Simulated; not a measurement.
# HC2: one candidate of a structure search, part 2 of 4

The task: take a trial cell of HC2 to zero force and stress.

DFT PBE+D3(BJ), scalar-relativistic, plane waves, PAW. Earlier steps stand in the parts before.

### Step 4. Rough relaxation on the coarse mesh

input.yaml

```yaml
crystal:
  lattice:
    - [3.78875685, -2.18036244, 0.0]
    - [3.78875685, 2.18036244, 0.0]
    - [0.0, 0.0, 4.33928275]
  atoms:
    - { symbol: H, position: [0.3084408, 0.6915592, 0.25] }
    - { symbol: H, position: [0.6915592, 0.3084408, 0.75] }
    - { symbol: C, position: [0.36078623, 0.97239679, 0.75] }
    - { symbol: C, position: [0.97239679, 0.36078623, 0.25] }
    - { symbol: C, position: [0.02760321, 0.63921377, 0.75] }
    - { symbol: C, position: [0.63921377, 0.02760321, 0.25] }
basis:
  ecutwfc: 420
kpoints:
  mp_grid: { grid: [4, 4, 4] }
hamiltonian:
  xc: pbe
  dispersion: d3bj
scf:
  occupations: { method: gaussian, width: 0.1 }
  lower_state_search: "off"
output:
  forces: true
  stress: true
  eigenvalues: true
relax:
  adjacent_minimum: "off"
  f_tol: 0.04
  max_steps: 70
  cell: { stress_tol: 0.4 }
```

The run is started by

```
$ dft run input.yaml --threads 1 --pin off --max-ram 2560MiB --backend cpu --events-out ev --progress --plain --runs-dir out
```

Standard output:

```text
Warning: RAYON_NUM_THREADS=1 ignored (pool sized by the plan → 1); use --threads N
Engine: dft, x86_64-unknown-linux-gnu
Pseudopotentials: kind: paw
Pseudopotential: H, paw, valence charge 1, recommended cutoff 420 eV (normal), H.paw
Pseudopotential: C, paw, valence charge 4, recommended cutoff 420 eV (normal), C.paw
Functional definition: PBE
  parameter kappa = 0.804
  parameter beta = 0.06672455060314922
  exchange = pbe_x(kappa = kappa, mu = beta*pi^2/3)
  correlation = pbe_c(beta = beta)
Crystal: 6 atoms, lattice volume = 71.692 Å³
Basis set: ecut = 420 eV, 1397 PW (Γ), exchange–correlation on 60×60×60 points (8 copies of the dense FFT grid, shifted against one another)
Bands: 15, of which v1, the nominal top of the filled ones, is band 9 counted from 1 (8 counted from 0)
Symmetry: 8 space group operations
Space group: Cmcm (ITA 63), of the structure as read, at distance tolerance 4.2e-5 Å
k-points: 21 of 64
Non-local potential: H, projectors of the file, l = 0: 2, l = 1: 1
Non-local potential: C, projectors of the file, l = 0: 2, l = 1: 2, l = 2: 1
PAW form: soft (Blöchl's): semilocal exchange-correlation on the pseudo side does not see the compensation charge
PAW one-centre angular grid: H, 110 points (default); XC on 64 Gauss nodes
PAW one-centre angular grid: C, 110 points (default); XC on 64 Gauss nodes
Initial density: superposition of atomic densities (neutral atoms: chi_scale 0, normalization atom), corrected by the library's trained network
Initial wavefunctions: pseudopotential atomic-orbital guess
Functional: x = pbe(κ = 0.804, μ = 0.2195149727645171), c = pbe(β = 0.06672455060314922)
SCF iter   1: F=—  HF=-1010.915219 eV  |F-HF|=—  |Δ(HF+E_count)|=         —  Δρ=2.33e-3  dr2=2.61e-3  ethr=1.77e-3  ⟨swp⟩=5.1  Hψ=1430  notcnv=0
preconditioner: auto → none  [metal: Δε(μ)=0.006 eV  Ē_g=6.481 eV  σ=0.100 eV  W_gap=0.03  n_scr=8 (ndim 8)  ℏωp=18.6 eV  f_vac=0.000  D(μ)=6.03/eV (n_scr^D=70)  sad-step TF]
SCF iter   2: F=—  HF=-1010.913364 eV  |F-HF|=—  |Δ(HF+E_count)|=   1.86e-3  Δρ=1.24e-3  dr2=8.83e-4  ethr=1.45e-5  ⟨swp⟩=2.7  Hψ=667  notcnv=0
SCF iter   3: F=—  HF=-1010.914065 eV  |F-HF|=—  |Δ(HF+E_count)|=   7.02e-4  Δρ=3.67e-4  dr2=1.36e-4  ethr=4.91e-6  ⟨swp⟩=2.4  Hψ=473  notcnv=0
SCF iter   4: F=—  HF=-1010.914050 eV  |F-HF|=—  |Δ(HF+E_count)|=   1.51e-5  Δρ=1.01e-4  dr2=7.66e-6  ethr=7.57e-7  ⟨swp⟩=2.1  Hψ=414  notcnv=0
SCF iter   5: F=—  HF=-1010.913980 eV  |F-HF|=—  |Δ(HF+E_count)|=   7.01e-5  Δρ=4.02e-5  dr2=1.13e-6  ethr=4.26e-8  ⟨swp⟩=2.3  Hψ=472  notcnv=0
SCF iter   6: F=-1010.913980 eV  HF=-1010.913980 eV  |F-HF|=1.43e-8  |Δ(HF+E_count)|=   1.11e-7  Δρ=4.73e-6  dr2=9.16e-9  ethr=5.56e-10  ⟨swp⟩=4.3  Hψ=1325  notcnv=0
SCF 1 converged in 6 iterations: F = -1010.913980 eV  dr2 = 9.16e-9
relax step   1: F+E_penalty+E_count = -1010.91398032 eV  Δ(F+E_penalty+E_count) = +0.000e0 eV  max|allowed force component| = 4.294e-1 eV/Å  Δτ_max = 0.0000 Å  P = -29.198 GPa  Ω = 71.692 Å³  (6 SCF iters, dr2 threshold 1.00e-7 eV, accepted)
Crystal: 6 atoms, lattice volume = 62.842 Å³
Basis set: ecut = 420 eV, 1195 PW (Γ), exchange–correlation on 60×60×60 points (8 copies of the dense FFT grid, shifted against one another)
Initial density: handed on by an earlier stage of this run
Initial wavefunctions: those handed on with the density
iter 1 solved again at ethr=1.81e-4 eV; its pass at ethr=3.10e-3 eV (dr2=3.26e-2 eV) is discarded
SCF iter   1: F=—  HF=-1012.662683 eV  |F-HF|=—  |Δ(HF+E_count)|=         —  Δρ=6.41e-3  dr2=3.28e-2  ethr=1.81e-4  ⟨swp⟩=1.0  Hψ=2344  notcnv=0
preconditioner: auto → none  [metal: Δε(μ)=0.072 eV  Ē_g=7.013 eV  σ=0.100 eV  W_gap=0.39  n_scr=8 (ndim 8)  ℏωp=19.9 eV  f_vac=0.000  D(μ)=3.58/eV (n_scr^D=28)]
SCF iter   2: F=—  HF=-1012.656479 eV  |F-HF|=—  |Δ(HF+E_count)|=   6.20e-3  Δρ=2.20e-3  dr2=3.51e-3  ethr=1.81e-4  ⟨swp⟩=1.0  Hψ=316  notcnv=0
SCF iter   3: F=—  HF=-1012.656091 eV  |F-HF|=—  |Δ(HF+E_count)|=   3.88e-4  Δρ=4.18e-4  dr2=4.68e-5  ethr=1.95e-5  ⟨swp⟩=1.8  Hψ=349  notcnv=0
SCF iter   4: F=—  HF=-1012.656148 eV  |F-HF|=—  |Δ(HF+E_count)|=   5.67e-5  Δρ=1.53e-4  dr2=7.09e-6  ethr=2.60e-7  ⟨swp⟩=2.0  Hψ=460  notcnv=0
iter 5 did not close the SCF: its close was put off for the readings that it lacked (scf_convergence_deferred on its scf_iter line)
SCF iter   5: F=-1012.656161 eV  HF=-1012.656161 eV  |F-HF|=5.62e-8  |Δ(HF+E_count)|=   1.35e-5  Δρ=1.92e-5  dr2=1.25e-7  ethr=3.94e-8  ⟨swp⟩=2.3  Hψ=481  notcnv=0
SCF iter   6: F=-1012.656161 eV  HF=-1012.656161 eV  |F-HF|=4.68e-9  |Δ(HF+E_count)|=   8.72e-8  Δρ=6.10e-6  dr2=1.72e-8  ethr=6.94e-10  ⟨swp⟩=1.9  Hψ=994  notcnv=0
SCF 2 converged in 6 iterations: F = -1012.656161 eV  dr2 = 1.72e-8
relax step   2: F+E_penalty+E_count = -1012.65616111 eV  Δ(F+E_penalty+E_count) = -1.742e0 eV  max|allowed force component| = 5.796e-1 eV/Å  Δτ_max = 0.0211 Å  P = -30.933 GPa  Ω = 62.842 Å³  energy of the carried Pulay correction = +1.395e-2 eV  (6 SCF iters, dr2 threshold 6.00e-7 eV, accepted)
Crystal: 6 atoms, lattice volume = 55.279 Å³
Basis set: ecut = 420 eV, 1085 PW (Γ), exchange–correlation on 60×60×60 points (8 copies of the dense FFT grid, shifted against one another)
iter 1 solved again at ethr=1.34e-4 eV; its pass at ethr=3.10e-3 eV (dr2=2.40e-2 eV) is discarded
SCF iter   1: F=—  HF=-1014.300398 eV  |F-HF|=—  |Δ(HF+E_count)|=         —  Δρ=6.87e-3  dr2=2.44e-2  ethr=1.34e-4  ⟨swp⟩=1.0  Hψ=2305  notcnv=0
preconditioner: auto → none  [metal: Δε(μ)=0.036 eV  Ē_g=7.648 eV  σ=0.100 eV  W_gap=0.20  n_scr=8 (ndim 8)  ℏωp=21.2 eV  f_vac=0.000  D(μ)=3.91/eV (n_scr^D=40)]
SCF iter   2: F=—  HF=-1014.296827 eV  |F-HF|=—  |Δ(HF+E_count)|=   3.57e-3  Δρ=2.44e-3  dr2=2.48e-3  ethr=1.34e-4  ⟨swp⟩=1.0  Hψ=316  notcnv=0
SCF iter   3: F=—  HF=-1014.296859 eV  |F-HF|=—  |Δ(HF+E_count)|=   3.16e-5  Δρ=4.52e-4  dr2=4.94e-5  ethr=1.38e-5  ⟨swp⟩=1.7  Hψ=374  notcnv=0
SCF iter   4: F=—  HF=-1014.296914 eV  |F-HF|=—  |Δ(HF+E_count)|=   5.49e-5  Δρ=9.71e-5  dr2=4.87e-6  ethr=2.74e-7  ⟨swp⟩=2.5  Hψ=503  notcnv=0
iter 5 did not close the SCF: its close was put off for the readings that it lacked (scf_convergence_deferred on its scf_iter line)
SCF iter   5: F=-1014.296915 eV  HF=-1014.296915 eV  |F-HF|=2.52e-9  |Δ(HF+E_count)|=   1.01e-6  Δρ=1.29e-5  dr2=8.00e-8  ethr=2.71e-8  ⟨swp⟩=2.2  Hψ=471  notcnv=0
SCF iter   6: F=-1014.296915 eV  HF=-1014.296915 eV  |F-HF|=1.57e-9  |Δ(HF+E_count)|=   2.75e-8  Δρ=3.56e-6  dr2=3.70e-9  ethr=4.44e-10  ⟨swp⟩=1.9  Hψ=973  notcnv=0
SCF 3 converged in 6 iterations: F = -1014.296915 eV  dr2 = 3.70e-9
relax step   3: F+E_penalty+E_count = -1014.29691477 eV  Δ(F+E_penalty+E_count) = -1.641e0 eV  max|allowed force component| = 1.065e0 eV/Å  Δτ_max = 0.0367 Å  P = -31.891 GPa  Ω = 55.279 Å³  energy of the carried Pulay correction = +2.743e-2 eV  (6 SCF iters, dr2 threshold 6.00e-7 eV, accepted)
[... from here on, the SCF cycles and remarks between the steps are left out ...]
relax step   4: F+E_penalty+E_count = -1016.05576970 eV  Δ(F+E_penalty+E_count) = -1.759e0 eV  max|allowed force component| = 1.932e0 eV/Å  Δτ_max = 0.0553 Å  P = -32.380 GPa  Ω = 48.902 Å³  energy of the carried Pulay correction = +4.010e-2 eV  (6 SCF iters, dr2 threshold 6.00e-7 eV, accepted)
relax step   5: F+E_penalty+E_count = -1017.80976047 eV  Δ(F+E_penalty+E_count) = -1.754e0 eV  max|allowed force component| = 2.887e0 eV/Å  Δτ_max = 0.0764 Å  P = -34.768 GPa  Ω = 43.986 Å³  energy of the carried Pulay correction = +5.082e-2 eV  (6 SCF iters, dr2 threshold 6.00e-7 eV, accepted)
relax step   6: F+E_penalty+E_count = -1020.03609113 eV  Δ(F+E_penalty+E_count) = -2.226e0 eV  max|allowed force component| = 3.241e0 eV/Å  Δτ_max = 0.0880 Å  P = -35.571 GPa  Ω = 39.459 Å³  energy of the carried Pulay correction = +6.151e-2 eV  (6 SCF iters, dr2 threshold 6.00e-7 eV, accepted)
relax step   7: F+E_penalty+E_count = -1021.97666611 eV  Δ(F+E_penalty+E_count) = -1.941e0 eV  max|allowed force component| = 2.758e0 eV/Å  Δτ_max = 0.0848 Å  P = -17.543 GPa  Ω = 35.651 Å³  energy of the carried Pulay correction = +7.117e-2 eV  (6 SCF iters, dr2 threshold 6.00e-7 eV, accepted)
relax step   8: F+E_penalty+E_count = -1023.71723903 eV  Δ(F+E_penalty+E_count) = -1.741e0 eV  max|allowed force component| = 2.070e0 eV/Å  Δτ_max = 0.1946 Å  P = -26.689 GPa  Ω = 33.834 Å³  energy of the carried Pulay correction = +7.600e-2 eV  (6 SCF iters, dr2 threshold 6.00e-7 eV, accepted)
relax step   9: F+E_penalty+E_count = -1024.79805193 eV  Δ(F+E_penalty+E_count) = -1.081e0 eV  max|allowed force component| = 7.142e-1 eV/Å  Δτ_max = 0.1902 Å  P = +13.960 GPa  Ω = 29.650 Å³  energy of the carried Pulay correction = +8.770e-2 eV  (6 SCF iters, dr2 threshold 6.00e-7 eV, accepted)
relax step  10: F+E_penalty+E_count = -1025.72439992 eV  Δ(F+E_penalty+E_count) = -9.263e-1 eV  max|allowed force component| = 4.390e-1 eV/Å  Δτ_max = 0.0323 Å  P = +11.313 GPa  Ω = 30.393 Å³  energy of the carried Pulay correction = +8.556e-2 eV  (6 SCF iters, dr2 threshold 6.00e-7 eV, accepted)
relax step  11: F+E_penalty+E_count = -1026.06755393 eV  Δ(F+E_penalty+E_count) = -3.432e-1 eV  max|allowed force component| = 6.202e-1 eV/Å  Δτ_max = 0.0731 Å  P = +11.296 GPa  Ω = 31.457 Å³  energy of the carried Pulay correction = +8.255e-2 eV  (6 SCF iters, dr2 threshold 6.00e-7 eV, accepted)
relax step  12: F+E_penalty+E_count = -1026.15295194 eV  Δ(F+E_penalty+E_count) = -8.540e-2 eV  max|allowed force component| = 1.115e-1 eV/Å  Δτ_max = 0.0782 Å  P = -3.930 GPa  Ω = 33.432 Å³  energy of the carried Pulay correction = +7.709e-2 eV  (6 SCF iters, dr2 threshold 6.00e-7 eV, accepted)
relax step  13: F+E_penalty+E_count = -1026.16293504 eV  Δ(F+E_penalty+E_count) = -9.983e-3 eV  max|allowed force component| = 6.718e-2 eV/Å  Δτ_max = 0.0067 Å  P = +0.624 GPa  Ω = 32.902 Å³  energy of the carried Pulay correction = +7.854e-2 eV  (6 SCF iters, dr2 threshold 6.00e-7 eV, accepted)
relax step  14: F+E_penalty+E_count = -1026.16717636 eV  Δ(F+E_penalty+E_count) = -4.241e-3 eV  max|allowed force component| = 5.982e-2 eV/Å  Δτ_max = 0.0048 Å  P = +0.040 GPa  Ω = 32.968 Å³  energy of the carried Pulay correction = +7.836e-2 eV  (6 SCF iters, dr2 threshold 6.00e-7 eV, accepted)
relax step  15: F+E_penalty+E_count = -1026.16752250 eV  Δ(F+E_penalty+E_count) = -3.461e-4 eV  max|allowed force component| = 1.645e-2 eV/Å  Δτ_max = 0.0031 Å  P = +0.009 GPa  Ω = 32.939 Å³  energy of the carried Pulay correction = +7.843e-2 eV  (6 SCF iters, dr2 threshold 2.24e-7 eV, accepted)
relax step  16: F+E_penalty+E_count = -1026.14887786 eV  Δ(F+E_penalty+E_count) = +1.864e-2 eV  max|allowed force component| = 1.842e-2 eV/Å  Δτ_max = 0.0000 Å  P = -0.369 GPa  Ω = 32.939 Å³  stress off target by 4.51e-1 GPa  SCF on the basis re-selected at this cell (its energy is not comparable with the rows above)  (6 SCF iters)
relax step  17: F+E_penalty+E_count = -1026.14912852 eV  Δ(F+E_penalty+E_count) = -2.507e-4 eV  max|allowed force component| = 3.409e-4 eV/Å  Δτ_max = 0.0009 Å  P = -0.049 GPa  Ω = 32.902 Å³  energy of the carried Pulay correction = +1.848e-4 eV  (6 SCF iters, dr2 threshold 5.08e-7 eV, accepted)
iter 1 solved again at ethr=1.06e-7 eV; its pass at ethr=3.10e-3 eV (dr2=1.90e-5 eV) is discarded
SCF iter   1: F=—  HF=-1026.148991 eV  |F-HF|=—  |Δ(HF+E_count)|=         —  Δρ=8.21e-6  dr2=2.86e-9  ethr=1.06e-7  ⟨swp⟩=2.8  Hψ=2333  notcnv=0
eigensolver tolerance schedule: the retry pair's looser diagonalisation over-reported the residual by 6659.21 of it (diagonalisation noise at 0.29 of the residual, at the tolerance the schedule requests for it); recorded, not acted on — ethr = c·dr2/N_el stays at c = 1.0e-1
preconditioner: auto → none  [insulator: Δε(μ)=0.463 eV  Ē_g=14.276 eV  σ=0.100 eV  W_gap=0.87  n_scr=8 (ndim 8)  ℏωp=27.5 eV  f_vac=0.000  D(μ)=0.73/eV (n_scr^D=2)  ε∞_Penn≈4.7]
SCF iter   2: F=—  HF=-1026.148990 eV  |F-HF|=—  |Δ(HF+E_count)|=   3.55e-7  Δρ=4.14e-6  dr2=6.15e-10  ethr=1.59e-11  ⟨swp⟩=2.7  Hψ=562  notcnv=0
iter 3 did not close the SCF: its close was put off for the readings that it lacked (scf_convergence_deferred on its scf_iter line)
SCF iter   3: F=-1026.148990 eV  HF=-1026.148990 eV  |F-HF|=4.41e-11  |Δ(HF+E_count)|=   3.70e-9  Δρ=4.75e-7  dr2=1.38e-11  ethr=3.42e-12  ⟨swp⟩=2.0  Hψ=496  notcnv=0
iter 4 did not close the SCF: its close was put off for the readings that it lacked (scf_convergence_deferred on its scf_iter line)
SCF iter   4: F=-1026.148990 eV  HF=-1026.148990 eV  |F-HF|=2.27e-13  |Δ(HF+E_count)|=  4.68e-11  Δρ=7.30e-8  dr2=7.46e-13  ethr=1.00e-12  ⟨swp⟩=1.0  Hψ=315  notcnv=0
iter 5 did not close the SCF: its close was put off for the readings that it lacked (scf_convergence_deferred on its scf_iter line)
SCF iter   5: F=-1026.148990 eV  HF=-1026.148990 eV  |F-HF|=2.27e-13  |Δ(HF+E_count)|=  2.27e-13  Δρ=7.50e-9  dr2=8.59e-15  ethr=1.00e-12  ⟨swp⟩=1.0  Hψ=315  notcnv=0
iter 6 did not close the SCF: its close was put off for the readings that it lacked (scf_convergence_deferred on its scf_iter line)
SCF iter   6: F=-1026.148990 eV  HF=-1026.148990 eV  |F-HF|=2.27e-13  |Δ(HF+E_count)|=  2.27e-13  Δρ=1.54e-9  dr2=2.84e-16  ethr=1.00e-12  ⟨swp⟩=1.0  Hψ=315  notcnv=0
SCF iter   7: F=-1026.148990 eV  HF=-1026.148990 eV  |F-HF|=0.00e0  |Δ(HF+E_count)|=    0.00e0  Δρ=8.52e-10  dr2=1.36e-16  ethr=1.00e-12  ⟨swp⟩=1.0  Hψ=714  notcnv=0
SCF 18 converged in 7 iterations: F = -1026.148990 eV  dr2 = 1.36e-16
relax step  18: F+E_penalty+E_count = -1026.14899037 eV  Δ(F+E_penalty+E_count) = +1.381e-4 eV  max|allowed force component| = 3.543e-4 eV/Å  Δτ_max = 0.0000 Å  P = -0.055 GPa  Ω = 32.902 Å³  stress off target by 7.14e-2 GPa  SCF on the basis re-selected at this cell (its energy is not comparable with the rows above)  (7 SCF iters)
basis re-selected at this cell: Δ(F+E_penalty+E_count) = +1.381e-4 eV, ΔP = -0.006 GPa vs the last step (what re-selecting the basis moved, of the pressure what is left beyond the Pulay correction that the steps carried, after the strain that the cell walked since its last selection, with what the two solves' SCF thresholds leave and, on support functions, any second-order correction that the steps lacked; it is no measure of the basis error at this ecutwfc). This SCF's stress stands 7.14e-2 GPa from its target on what of the cell is left free (relax.cell.stress_tol is 4.00e-1 GPa) and its largest allowed force component is 3.54e-4 eV/Å (relax.f_tol is 4.00e-2 eV/Å): within both
SCF converged after 7 iterations
Free energy (F): -1026.148990 eV
Harris-Foulkes:  -1026.148990 eV  (|F-HF|=0.00e0)
Internal energy: -1026.145351 eV  (E = F + TS)
E sigma→0 (E₀):  -1026.147171 eV
Entropy (-TS):   -0.003639 eV (-0.607 meV/atom)
Fermi energy:    8.906719 eV
--- Per-component energies (eV) ---
  E_band       = 25.324016
  E_kinetic    = 375.107064
  E_local      = -344.423052  (includes V_loc(G=0)·N_el)
  E_nonlocal   = 111.927002
  E_hartree    = 83.287265
  E_xc         = -209.109833
  E_vxc        = -260.271358  (∫ρ·V_xc dr)
  E_paw        = -394.512201  (= ΣΔE_a)
  E_vpaw       = -23.587847  (= ΣTr[D̂ρ^β])
  E_aug_tail   = -0.002323  (compensation charges beyond the density's cutoff)
  E_ewald      = -647.621176
  E_disp       = -0.798097  (pairwise vdW)
  E_smearing   = -0.003639  (= −TS)
  E_closure    = -0.000000  (closes the sum)
  Σ components = -1026.148990   (vs F -1026.148990, Δ=0.00e0)
--- Forces (eV/Å), atoms counted from 1 ---
  atom   1  H     -0.00000000     0.00010596    -0.00000000
  atom   2  H      0.00000000    -0.00010596     0.00000000
  atom   3  C     -0.00035431    -0.00008729    -0.00000000
  atom   4  C     -0.00035431     0.00008729    -0.00000000
  atom   5  C      0.00035431    -0.00008729     0.00000000
  atom   6  C      0.00035431     0.00008729     0.00000000
  max |Σ_I F_I| component: 1.08e-19 eV/Å
--- Stress (GPa, compression-positive) ---
       -0.035829       0.000000      -0.000000
        0.000000      -0.057682       0.000000
       -0.000000       0.000000      -0.071370
  P = ⅓ Tr σ = -0.0550 GPa (-0.550 kbar)
--- Band table (eV; the first three rows and the last of 21) ---
  k-point 0: bands = ["-10.3361", "-0.4065", "-0.2801", "0.3267", "2.5152", "4.4188", "6.0276", "6.2225", "6.8449", "6.9256", "11.3168", "15.0635", "16.0352", "18.2065", "21.7244"]
  k-point 1: bands = ["-9.6775", "-4.5277", "0.9917", "2.9255", "3.5339", "5.0101", "5.4433", "5.8922", "6.0699", "7.8402", "9.6878", "16.7657", "16.8802", "17.1022", "19.0685"]
  k-point 2: bands = ["-7.7186", "-7.7186", "2.8758", "2.8758", "4.0918", "4.0918", "5.3079", "5.3079", "7.0405", "7.0405", "13.2922", "13.2922", "16.9010", "16.9010", "18.8034"]
  k-point 20: bands = ["-6.0880", "-6.0880", "-1.1122", "-1.1122", "2.3198", "2.3198", "3.6848", "3.6848", "12.3932", "12.3932", "14.1781", "14.1781", "18.7321", "18.7321", "23.0251"]
--- Relaxed structure (16 steps of the walk, 16 accepted, 2 SCFs on fresh bases) ---
  F+E_penalty+E_count = -1026.14899037 eV   max|allowed force component| = 3.543e-4 eV/Å   (the final SCF, on the basis selected at the relaxed cell)
  cell:  # Å, volume = 32.9017 Å³
    - [2.895853692210092, -1.6877137704957983, -9.42145223039611e-33]
    - [2.895853692210092, 1.6877137704957983, 1.170489140985587e-32]
    - [1.3076173312763377e-33, 2.1022463248981123e-32, 3.365987964765551]
  atoms:
    - { symbol: H, position: [0.2500113647760476, 0.7499886352239526, 0.25000000000000006] }
    - { symbol: H, position: [0.7499886352239526, 0.2500113647760476, 0.7500000000000002] }
    - { symbol: C, position: [0.5203270908672, 1.020330961293757, 0.7500000000000002] }
    - { symbol: C, position: [1.0203309612937572, 0.5203270908672, 0.25000000000000006] }
    - { symbol: C, position: [-0.02033096129375664, 0.47967290913280036, 0.7500000000000002] }
    - { symbol: C, position: [0.47967290913280036, -0.02033096129375664, 0.25000000000000006] }
```

Wall time 61 s (1 thread of Intel Xeon at 2.50GHz (Skylake/Cascade Lake), shared host); peak memory 0.35 GiB.

Step by step:

```
step  E - E(step 1) (eV/cell)  largest force component (eV/Å)  pressure (GPa)  volume (Å³)
   1                   0.0000                          0.4294          -29.20        71.69
   2                  -1.7422                          0.5796          -30.93        62.84
   3                  -3.3829                          1.0650          -31.89        55.28
   4                  -5.1418                          1.9320          -32.38        48.90
   5                  -6.8958                          2.8871          -34.77        43.99
   6                  -9.1221                          3.2414          -35.57        39.46
   7                 -11.0627                          2.7577          -17.54        35.65
   8                 -12.8033                          2.0698          -26.69        33.83
   9                 -13.8841                          0.7142           13.96        29.65
  10                 -14.8104                          0.4390           11.31        30.39
  11                 -15.1536                          0.6202           11.30        31.46
  12                 -15.2390                          0.1115           -3.93        33.43
  13                 -15.2490                          0.0672            0.62        32.90
  14                 -15.2532                          0.0598            0.04        32.97
  15                 -15.2535                          0.0164            0.01        32.94
  16                 -15.2349                          0.0184           -0.37        32.94
  17                 -15.2351                          0.0003           -0.05        32.90
  18                 -15.2350                          0.0004           -0.05        32.90
```

Step 1 is the start. Steps 16, 18 each repeat the geometry before them on a plane-wave basis chosen anew, so the energy can jump there without any move.

Lengths and angles in the start's conventional setting:

|  | before | after | change |
| --- | --- | --- | --- |
| a (Å) | 7.578 | 5.792 | -23.6 % |
| b (Å) | 4.361 | 3.375 | -22.6 % |
| c (Å) | 4.339 | 3.366 | -22.4 % |
| volume (Å³/atom) | 11.95 | 5.48 | -54.1 % |
| shortest distance (Å) | 2.509 | 1.330 | -47.0 % |
| space group (0.01 Å) | Cmcm | Fmmm | changed |

[end of part 2 of 4]
